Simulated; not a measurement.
# GeCF (quartet): correlated methods under varied settings at a displaced geometry (v2)

What do other methods and options give for GeCF (quartet) at this geometry, and how long do they take?

Program: an electronic-structure code, Gaussian basis. Level of theory: the settings change from run to run. These are calculated values, not measurements.

33 further runs of the same task are left out: 10 for a known fault of the program, 8 that didn't finish, 15 set aside as unsound or not needed.

### 1 The system

The geometry is a PBE0/def2-TZVP stationary point (not a proven minimum) with its atoms shifted at random (size 0.100 Å). No spin-orbit coupling is included. The filled d shell of Ge may be among the frozen orbitals whatever the setting's name suggests; the logs give the count.

3 atoms, charge 0, spin multiplicity 4.

Atoms are counted from 1 here; the program's logs count them from 0.

Bond lengths: C1–Ge2 1.974 Å, Ge2–F3 1.781 Å. Angles: C1–Ge2–F3 99.4°.

### 2 NEVPT2(5,6)/6-31G

in.yaml

```yaml
crystal:
  periodic: [false, false, false]
  atoms:
    - {symbol: C, position_ang: [0.131725, -1.005273, 1.520357]}
    - {symbol: Ge, position_ang: [-0.033150, 0.352105, 0.096471]}
    - {symbol: F, position_ang: [0.043471, -0.710735, -1.330018]}
basis:
  gaussian: {orbitals: 6-31G}
magnetization: {spin_polarized: false, initial_magnetization: 3}
correlation: {method: sc_nevpt2, electrons: valence, active_space: {window: {electrons: 5, orbitals: 6}}}
```

Started as:

```bash
$ dft run in.yaml --threads 1 --pin off --events-out ev --progress --plain --max-ram 2393MiB
```

Output:

```text
Functional definition: HF
  name "HF"
  cite "Fock, Z. Phys. 61, 126 (1930) doi:10.1007/BF01340294"
  parent pbe
  exchange = exact_x
  correlation = 0
459 factors; integrals over basis functions are off by at most 5.2e-4 eV
mean field evaluation 1: about -60193.9055 eV, gradient 2.8e1 eV
mean field evaluation 2: about -60193.9539 eV, gradient 2.8e1 eV
mean field evaluation 4: about -60196.4741 eV, gradient 3.0e0 eV
mean field evaluation 8: about -60196.8627 eV, gradient 1.5e0 eV
mean field evaluation 16: about -60196.9374 eV, gradient 2.8e-6 eV
mean field -60196.93735354 eV, -2212.1966447929 hartree, gradient 2.3e-6 eV, S^2 3.750000; 0 other end points of the search recorded, 0 dependent functions left out
reference -60196.93735354 eV, -2212.1966447929 hartree; 25, 22 occupied and 22, 25 virtual orbitals, 459 factors
state -60197.57343173 eV, -2212.2200202352 hartree
state -60197.57343173 eV, -2212.2200202352 hartree; corrected -60206.87757825 eV, -2212.5619413135 hartree
Total energy: -60206.87757825 eV, -2212.5619413135 hartree
```

It took 1.1 s on 1 thread of AMD EPYC 9R14, shared host.

From the report: 46 determinants; active occupations 1.94, 1.01, 1.00, 0.99, 0.05, 0.02.

### 3 HF/6-31G

Changes to in.yaml since step 2:

```diff
@@ -9,2 +9,4 @@
 magnetization: {spin_polarized: false, initial_magnetization: 3}
-correlation: {method: sc_nevpt2, electrons: valence, active_space: {window: {electrons: 5, orbitals: 6}}}
+hamiltonian: {xc: hf}
+scf: {lower_state_search: off}
+output: {forces: true, orbitals: {seedname: orbitals}}
```

Same command.

Output (excerpt; [...] marks lines left out):

```text
Functional definition: HF
  name "HF"
  cite "Fock, Z. Phys. 61, 126 (1930) doi:10.1007/BF01340294"
  parent pbe
[...]
459 factors; integrals over basis functions are off by at most 5.2e-4 eV
[...]
mean field -60196.93735354 eV, -2212.1966447929 hartree, gradient 2.3e-6 eV, S^2 3.750000; 0 other end points of the search recorded, 0 dependent functions left out
[...]
reference -60196.93735354 eV, -2212.1966447929 hartree; 25, 22 occupied and 22, 25 virtual orbitals, 459 factors
Total energy: -60196.93735354 eV, -2212.1966447929 hartree
Atom 0 at     0.131725    -1.005273     1.520357 Å, force     0.034347    -0.318187     0.125450 eV/Å
Atom 1 at    -0.033150     0.352105     0.096471 Å, force    -0.035371     0.256180    -0.474730 eV/Å
Atom 2 at     0.043471    -0.710735    -1.330018 Å, force     0.001024     0.062006     0.349280 eV/Å
Dipole moment:    -0.037879     0.444914     0.316015 e Å
Checks for a lower state left out: stability, starts, cluster_reference, orbital_swaps, neighbouring_geometries, increment
```

Wall time 0.51 s (1 thread of AMD EPYC 9R14, shared host).

### 4 CASSCF(7,6)/cc-pVDZ

in.yaml

```yaml
crystal:
  periodic: [false, false, false]
  atoms:
    - {symbol: C, position_ang: [0.131725, -1.005273, 1.520357]}
    - {symbol: Ge, position_ang: [-0.033150, 0.352105, 0.096471]}
    - {symbol: F, position_ang: [0.043471, -0.710735, -1.330018]}
basis:
  gaussian: {orbitals: cc-pVDZ}
magnetization: {spin_polarized: false, initial_magnetization: 3}
correlation: {active_space: {window: {electrons: 7, orbitals: 6}}}
accuracy: high
```

Same command.

Output:

```text
Functional definition: HF
  name "HF"
  cite "Fock, Z. Phys. 61, 126 (1930) doi:10.1007/BF01340294"
  parent pbe
  exchange = exact_x
  correlation = 0
1115 factors; integrals over basis functions are off by at most 4.4e-9 eV
mean field evaluation 1: about -60203.3057 eV, gradient 2.8e1 eV
mean field evaluation 2: about -60203.3178 eV, gradient 2.8e1 eV
mean field evaluation 4: about -60205.6754 eV, gradient 2.8e0 eV
mean field evaluation 8: about -60206.0635 eV, gradient 2.5e-1 eV
mean field -60206.06409439 eV, -2212.5320463329 hartree, gradient 1.9e-8 eV, S^2 3.750000; 0 other end points of the search recorded, 0 dependent functions left out
reference -60206.06409439 eV, -2212.5320463329 hartree; 25, 22 occupied and 30, 33 virtual orbitals, 1115 factors
state -60206.62621514 eV, -2212.5527038894 hartree
Total energy: -60206.62621514 eV, -2212.5527038894 hartree
```

Wall time 3.5 s (1 thread of AMD EPYC 9R14, shared host).

From the report: 90 determinants; active occupations 2.00, 1.94, 1.01, 1.00, 0.99, 0.07.

### 5 MP2 on UHF/cc-pVDZ

Changes to in.yaml since step 4:

```diff
@@ -8,4 +8,5 @@
   gaussian: {orbitals: cc-pVDZ}
-magnetization: {spin_polarized: false, initial_magnetization: 3}
-correlation: {active_space: {window: {electrons: 7, orbitals: 6}}}
+magnetization: {spin_polarized: true, initial_magnetization: 3}
+correlation: {method: mp2, electrons: outside_noble_gas}
 accuracy: high
+scf: {lower_state_search: off}
```

Launched as before.

Output (excerpt; [...] marks lines left out):

```text
Functional definition: HF
  name "HF"
  cite "Fock, Z. Phys. 61, 126 (1930) doi:10.1007/BF01340294"
  parent pbe
[...]
1115 factors; integrals over basis functions are off by at most 4.4e-9 eV
[...]
mean field -60206.13168028 eV, -2212.5345300687 hartree, gradient 3.6e-8 eV, S^2 3.759963; 0 other end points of the search recorded, 0 dependent functions left out
16 core orbitals not correlated: weight in the atoms' cores, before any rotation towards them, 0.971 or more for the frozen orbitals, at most 0.032 for the correlated occupied ones
reference -60206.13168028 eV, -2212.5345300687 hartree; 9, 6 occupied and 30, 33 virtual orbitals, 1115 factors
second order -8.70525221 eV of doubles, -0.00000000 eV of singles
Total energy: -60214.83693249 eV, -2212.8544421866 hartree
Checks for a lower state left out: stability, starts, cluster_reference, orbital_swaps, neighbouring_geometries, increment
```

It took 0.96 s on 1 thread of AMD EPYC 9R14, shared host.

From the report: ⟨S²⟩ of the determinant 3.760 (pure quartet: 3.75).

### 6 BCCD on ROHF/cc-pVDZ

in.yaml

```yaml
crystal:
  periodic: [false, false, false]
  atoms:
    - {symbol: C, position_ang: [0.131725, -1.005273, 1.520357]}
    - {symbol: Ge, position_ang: [-0.033150, 0.352105, 0.096471]}
    - {symbol: F, position_ang: [0.043471, -0.710735, -1.330018]}
basis:
  gaussian: {orbitals: cc-pVDZ}
magnetization: {spin_polarized: false, initial_magnetization: 3}
correlation: {method: bccd, electrons: outside_noble_gas, diis_vectors: 4}
```

The command is unchanged.

Output (excerpt; [...] marks lines left out):

```text
Functional definition: HF
  name "HF"
  cite "Fock, Z. Phys. 61, 126 (1930) doi:10.1007/BF01340294"
  parent pbe
[...]
592 factors; integrals over basis functions are off by at most 7.1e-4 eV
[...]
mean field -60206.06373640 eV, -2212.5320331771 hartree, gradient 3.5e-6 eV, S^2 3.750000; 1 other end points of the search recorded, 0 dependent functions left out
[...]
determinant -60206.06373640 eV, -2212.5320331771 hartree, with singles and doubles -60215.61947625 eV, -2212.8832001395 hartree
determinant -60202.89806442 eV, -2212.4156968776 hartree, with singles and doubles -60212.71933565 eV, -2212.7766219379 hartree
16 core orbitals not correlated: weight in the atoms' cores, before any rotation towards them, 0.972 or more for the frozen orbitals, at most 0.031 for the correlated occupied ones
reference -60206.06373640 eV, -2212.5320331771 hartree; 9, 6 occupied and 30, 33 virtual orbitals, 592 factors
second order -8.71594939 eV of doubles, -0.03885244 eV of singles
cycle   1  -9.53088325 eV  change    2.5e-2 eV  update   2.1e-2
[...]
cycle  12  -9.52866380 eV  change   -1.9e-6 eV  update   1.4e-5
Total energy: -60215.59240020 eV, -2212.8822051128 hartree
```

It took 3 s on 1 thread of AMD EPYC 9R14, shared host.

From the report: correlation -9.5287 eV; largest double amplitude 0.08.

### 7 HF/cc-pVDZ

Changes to in.yaml since step 6:

```diff
@@ -9,2 +9,3 @@
 magnetization: {spin_polarized: false, initial_magnetization: 3}
-correlation: {method: bccd, electrons: outside_noble_gas, diis_vectors: 4}
+hamiltonian: {xc: hf}
+output: {forces: true, orbitals: {seedname: orbitals}}
```

Launched as before.

Output (excerpt; [...] marks lines left out):

```text
Functional definition: HF
  name "HF"
  cite "Fock, Z. Phys. 61, 126 (1930) doi:10.1007/BF01340294"
  parent pbe
[...]
592 factors; integrals over basis functions are off by at most 7.1e-4 eV
[...]
mean field -60206.06373640 eV, -2212.5320331771 hartree, gradient 1.4e-5 eV, S^2 3.750000; 0 other end points of the search recorded, 0 dependent functions left out
[...]
reference -60206.06373640 eV, -2212.5320331771 hartree; 25, 22 occupied and 30, 33 virtual orbitals, 592 factors
Total energy: -60206.06373640 eV, -2212.5320331771 hartree
Atom 0 at     0.131725    -1.005273     1.520357 Å, force     0.008050    -0.089767    -0.044019 eV/Å
Atom 1 at    -0.033150     0.352105     0.096471 Å, force     0.013754    -0.263231    -0.606237 eV/Å
Atom 2 at     0.043471    -0.710735    -1.330018 Å, force    -0.021804     0.352999     0.650255 eV/Å
Dipole moment:    -0.035979     0.410793     0.243098 e Å
```

Wall time 0.75 s (1 thread of AMD EPYC 9R14, shared host).

### 8 NEVPT2(3,5)/cc-pVDZ

Changes to in.yaml since step 7:

```diff
@@ -7,5 +7,4 @@
 basis:
-  gaussian: {orbitals: cc-pVDZ}
+  gaussian: {orbitals: cc-pVDZ, point_charges: [{charge: 1.00, position_ang: [2.777, 0.805, -0.062]}]}
 magnetization: {spin_polarized: false, initial_magnetization: 3}
-hamiltonian: {xc: hf}
-output: {forces: true, orbitals: {seedname: orbitals}}
+correlation: {method: sc_nevpt2, electrons: outside_noble_gas, active_space: {window: {electrons: 3, orbitals: 5}}}
```

Same command.

Output:

```text
Functional definition: HF
  name "HF"
  cite "Fock, Z. Phys. 61, 126 (1930) doi:10.1007/BF01340294"
  parent pbe
  exchange = exact_x
  correlation = 0
592 factors; integrals over basis functions are off by at most 8.0e-4 eV
mean field evaluation 1: about -60202.7839 eV, gradient 2.8e1 eV
mean field evaluation 2: about -60202.8244 eV, gradient 2.8e1 eV
mean field evaluation 4: about -60205.3538 eV, gradient 3.0e0 eV
mean field evaluation 8: about -60205.6827 eV, gradient 1.5e0 eV
mean field evaluation 16: about -60205.8079 eV, gradient 2.7e-6 eV
mean field evaluation 32: about -60205.8074 eV, gradient 2.6e-1 eV
mean field -60205.80792012 eV, -2212.5226321022 hartree, gradient 2.3e-6 eV, S^2 3.750000; 2 other end points of the search recorded, 0 dependent functions left out
reference -60205.80792012 eV, -2212.5226321022 hartree; 25, 22 occupied and 30, 33 virtual orbitals, 592 factors
state -60205.99120413 eV, -2212.5293676653 hartree
state -60205.99120413 eV, -2212.5293676653 hartree; corrected -60214.54025340 eV, -2212.8435394312 hartree
Total energy: -60214.54025340 eV, -2212.8435394312 hartree
```

Run time: 3 s. Hardware: 1 thread of AMD EPYC 9R14, shared host.

From the report: 10 determinants; active occupations 1.00, 0.99, 0.99, 0.01, 0.01.

### 9 MP2 on ROHF/cc-pVDZ

in.yaml

```yaml
crystal:
  periodic: [false, false, false]
  atoms:
    - {symbol: C, position_ang: [0.131725, -1.005273, 1.520357]}
    - {symbol: Ge, position_ang: [-0.033150, 0.352105, 0.096471]}
    - {symbol: F, position_ang: [0.043471, -0.710735, -1.330018]}
basis:
  gaussian: {orbitals: cc-pVDZ}
magnetization: {spin_polarized: false, initial_magnetization: 3}
correlation: {method: mp2, electrons: outside_noble_gas}
output: {forces: true}
```

Launched as before.

Output (excerpt; [...] marks lines left out):

```text
Functional definition: HF
  name "HF"
  cite "Fock, Z. Phys. 61, 126 (1930) doi:10.1007/BF01340294"
  parent pbe
[...]
592 factors; integrals over basis functions are off by at most 7.1e-4 eV
[...]
mean field -60206.06373640 eV, -2212.5320331771 hartree, gradient 3.5e-6 eV, S^2 3.750000; 0 other end points of the search recorded, 0 dependent functions left out
[...]
16 core orbitals not correlated: weight in the atoms' cores, before any rotation towards them, 0.972 or more for the frozen orbitals, at most 0.031 for the correlated occupied ones
reference -60206.06373640 eV, -2212.5320331771 hartree; 9, 6 occupied and 30, 33 virtual orbitals, 592 factors
second order -8.71594939 eV of doubles, -0.03885244 eV of singles
[...]
Total energy: -60214.81853823 eV, -2212.8537662098 hartree
Atom 0 at     0.131725    -1.005273     1.520357 Å, force     0.030403    -0.243909     0.293472 eV/Å
Atom 1 at    -0.033150     0.352105     0.096471 Å, force    -0.016696     0.067525    -0.482170 eV/Å
Atom 2 at     0.043471    -0.710735    -1.330018 Å, force    -0.013707     0.176383     0.188698 eV/Å
Dipole moment:    -0.039805     0.421875     0.111378 e Å
```

It took 1.6 s on 1 thread of AMD EPYC 9R14, shared host.

### 10 CCSD on ROHF/cc-pVDZ

Changes to in.yaml since step 9:

```diff
@@ -9,3 +9,5 @@
 magnetization: {spin_polarized: false, initial_magnetization: 3}
-correlation: {method: mp2, electrons: outside_noble_gas}
+correlation: {method: ccsd, electrons: valence}
+accuracy: high
+scf: {lower_state_search: off}
 output: {forces: true}
```

Same command.

Output (excerpt; [...] marks lines left out):

```text
Functional definition: HF
  name "HF"
  cite "Fock, Z. Phys. 61, 126 (1930) doi:10.1007/BF01340294"
  parent pbe
[...]
1115 factors; integrals over basis functions are off by at most 4.4e-9 eV
[...]
mean field -60206.06409439 eV, -2212.5320463329 hartree, gradient 1.9e-8 eV, S^2 3.750000; 0 other end points of the search recorded, 0 dependent functions left out
11 core orbitals not correlated: weight in the atoms' cores, before any rotation towards them, 1.000 or more for the frozen orbitals, at most 0.000 for the correlated occupied ones
reference -60206.06409439 eV, -2212.5320463329 hartree; 14, 11 occupied and 30, 33 virtual orbitals, 1115 factors
second order -9.16114691 eV of doubles, -0.03936713 eV of singles
cycle   1  -9.50356243 eV  change   -3.0e-1 eV  update   1.1e-1
[...]
cycle  28  -10.01352677 eV  change    1.5e-9 eV  update   1.3e-9
[...]
Total energy: -60216.07762116 eV, -2212.9000366544 hartree
Atom 0 at     0.131725    -1.005273     1.520357 Å, force     0.015552    -0.117779     0.183864 eV/Å
Atom 1 at    -0.033150     0.352105     0.096471 Å, force     0.000472    -0.082421    -0.375534 eV/Å
Atom 2 at     0.043471    -0.710735    -1.330018 Å, force    -0.016023     0.200200     0.191670 eV/Å
Dipole moment:    -0.042093     0.447284     0.123397 e Å
Checks for a lower state left out: starts, cluster_reference, orbital_swaps, neighbouring_geometries, increment
```

It took 17 s on 1 thread of AMD EPYC 9R14, shared host; peak memory 0.33 GiB.

From the report: correlation -10.0135 eV; T1 0.030; largest double amplitude 0.08.

### 11 All runs side by side

Where basis and cores are those of an earlier UCCSDT(Q)/cc-pVDZ run (-60215.9670 eV), and the state is the same kind, the miss against it is given.

```csv
level,correlated,functions,energy (eV),from UCCSDT(Q) (meV),time
"NEVPT2(5,6)/6-31G",valence,47,-60206.8776,,1.1 s
HF/6-31G,,47,-60196.9374,,0.51 s
"CASSCF(7,6)/cc-pVDZ",,55,-60206.6262,9340.8,3.5 s
MP2 on UHF/cc-pVDZ,outside noble gas,55,-60214.8369,1130.1,0.96 s
BCCD on ROHF/cc-pVDZ,outside noble gas,55,-60215.5924,374.6,3 s
HF/cc-pVDZ,,55,-60206.0637,9903.3,0.75 s
"NEVPT2(3,5)/cc-pVDZ (beside a point charge)",outside noble gas,55,-60214.5403,,3 s
MP2 on ROHF/cc-pVDZ,outside noble gas,55,-60214.8185,1148.5,1.6 s
CCSD on ROHF/cc-pVDZ,valence,55,-60216.0776,,17 s
```

### 12 What came out

| quantity | value |
| --- | --- |
| runs | 9 |
| quickest | HF/6-31G, 0.51 s |
| slowest | CCSD on ROHF/cc-pVDZ, 17 s |

Total energies in different bases, with other cores or another treatment of relativity can't be set against each other. CCSD on ROHF/cc-pVDZ took 32 times as long as HF/6-31G; the jobs differ in more than the method. Among the correlated runs with a miss given, it spans +375 to +1148 meV. Hartree-Fock, CASSCF and CASCI lack dynamic correlation by design.
